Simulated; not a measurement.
Program: an electronic-structure code.

input.yaml

```yaml
accuracy: low
crystal:
  lattice:
    - [0.0, 5.42712, 5.42712]
    - [5.42712, 0.0, 5.42712]
    - [5.42712, 5.42712, 0.0]
  atoms:
    - { symbol: Si, position: [0.35080889, 0.42766242, 0.36292873] }
    - { symbol: Si, position: [0.24110364, 0.26385084, 0.25353697] }
    - { symbol: Si, position: [0.41018412, 0.3613603, 0.89274296] }
    - { symbol: Si, position: [0.22636626, 0.31164491, 0.73151143] }
    - { symbol: Si, position: [0.37746353, 0.8727784, 0.38992277] }
    - { symbol: Si, position: [0.24767287, 0.7801458, 0.2295126] }
    - { symbol: Si, position: [0.35863155, 0.93473114, 0.86514817] }
    - { symbol: Si, position: [0.24459824, 0.77157934, 0.75702595] }
    - { symbol: Si, position: [0.87162833, 0.37379011, 0.36736148] }
    - { symbol: Si, position: [0.72291834, 0.24928629, 0.26417993] }
    - { symbol: Si, position: [0.8365825, 0.39769097, 0.89677171] }
    - { symbol: Si, position: [0.77571681, 0.25144458, 0.73866217] }
    - { symbol: Si, position: [0.846503, 0.86985954, 0.40461051] }
    - { symbol: Si, position: [0.74684851, 0.73831308, 0.24426327] }
    - { symbol: Si, position: [0.87197842, 0.8768634, 0.8787731] }
    - { symbol: Si, position: [0.72149135, 0.75629897, 0.77414689] }
    - { symbol: B, position: [0.15461929, 0.10881943, 0.65162345], spin: 1.0 }
magnetization:
  spin_polarized: true
basis:
  ecutwfc: 420.0
kpoints:
  mp_grid: { grid: [2, 2, 2] }
hamiltonian:
  xc: pbe
  dispersion: d3bj
scf:
  occupations: { method: fermi_dirac, width: 0.05 }
  lower_state_search: "off"
  max_iter: 78
md:
  timestep: 1.5
  n_steps: 25
  ensemble: nve
  temperature: 840.0
  initial_velocities: maxwell_boltzmann
  seed: 431275
  temperature_schedule: [{ n_steps: 10, end_temperature: 100.0 }]
```

Command:

```bash
$ dft run input.yaml --threads 1 --pin off --max-ram 3072MiB --backend cpu --events-out ev --progress --plain --runs-dir out
```

Does this input run?

The program refused the input.

```
Error: invalid value for `md.temperature_schedule`: only applies to ensemble: nvt_langevin, nvt_nose_hoover or npt_langevin, whose set-point it moves — drop it or switch ensemble
```

Run time: the PBE-D3(BJ) dynamics run behind this (17 atoms in its input) lasted 0.06 s of wall time on one thread of Arm Neoverse V1, with a peak memory of 0.072 GiB. The host was shared, and the program was a development build.
